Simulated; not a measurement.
What does this script print? It uses the DFT code, driven from Python.

`robust_au.py`:
```python
'''Stop the SCF of Au from a callback once the residual is small.'''

import dft as az

crystal = (
    az.Lattice.from_parameters(2.82262, 5.111866, 4.89317, alpha=90, beta=90, gamma=90)
    .space_group(63, hermann_mauguin='Cmcm')
    .atom('Au', (0.0, 0.334672, 0.75))
    .primitive()
)

calc = (
    crystal.calculation()
    .functional('pbesol')
    .pseudopotentials('paw')
    .kpoints(length=22)
    .occupations('cold', width=100 * az.meV)
)

token = az.CancelToken()


def watch(event):
    if event['event'] == 'scf_iter':
        row = event['data']
        print(f'iteration {row["iter"]:2d}  Harris-Foulkes {row["harris_foulkes_ev"]:.5f} eV  residual {row["dr2_ev"]:.2e} eV')
        if row['dr2_ev'] < 1e-2:
            token.cancel()


try:
    calc.session().plan().execute(on_event=watch, cancel=token)
    print('finished before the stop was seen')
except az.CancelledError:
    print('stopped by the token')
```

```console
$ python robust_au.py
DeckWarning: basis.ecutwfc = 420 eV, auto-derived from the records' recommended cutoffs: set by Au (normal level)
iteration  1  Harris-Foulkes -26014.16816 eV  residual 1.29e-02 eV
iteration  2  Harris-Foulkes -26014.16543 eV  residual 4.30e-04 eV
stopped by the token
```
(Warnings from the package without file and line.)

What to keep in mind:
- Absolute energies stand on the zero of these potentials, so only differences at equal settings mean something. 
- Spin-orbit coupling, which matters for elements this heavy, is left out.
- This isn't the structure that Au takes at ambient conditions.
- It ran for 1.7 s on 1 thread of Arm Neoverse V1 (shared host), peak memory 0.35 GiB.

(Lines on the test bed's own set-up are left out of the output.)
